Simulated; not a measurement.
Input of a run:

The input input.yaml:

```yaml
crystal:
  lattice:
    - [-2.233425, 2.233425, 5.094482]
    - [2.233425, -2.233425, 5.094482]
    - [2.233425, 2.233425, -5.094482]
  atoms:
    - { symbol: Er, position: [0.5, 0.5, 0.0] }
    - { symbol: Er, position: [0.25, 0.75, 0.5] }
    - { symbol: Er, position: [0.75, 0.25, 0.5] }
    - { symbol: Ge, position: [0.0, 0.0, 0.0] }
hamiltonian:
  xc: pbesol
  pseudopotentials: { kind: paw }
kpoints:
  mp_grid: { grid: [8, 8, 8] }
scf:
  occupations: { method: fermi_dirac, width: 0.05 }
output:
  forces: true
  stress: true
  eigenvalues: true
```

Potentials or basis: built-in PAW.

Run with:

```sh
$ dft run input.yaml --threads 2 --pin off --max-ram 5632MiB --backend cpu --events-out ev --progress --plain --runs-dir out
```

Problem. Estimate the band gap on the k mesh.

Solution. None (metal or under the smearing width).

Problem. Estimate the pressure.

Solution. -3.4 GPa.

Stress tensor (GPa, compression positive):
```
-2.02  0.00  0.00
 0.00 -2.02  0.00
 0.00  0.00 -6.03
```

Caveat: without U or exact exchange the f levels are misplaced, which can close gaps and shift moments and volumes; the PAW data sets come from PBE, with cores solved anew for the run's functional, which leaves a small shift of forces and pressure. Spin polarisation is off, so any magnetic state and its effect on volume and gap are missing.

Cost: the PBEsol single point behind this (4 atoms in its input) took 13 s on 2 threads of Intel Xeon Platinum 8375C (Ice Lake), with a peak memory of 0.63 GiB. The host was shared, so the time is rough. The program was a development build.
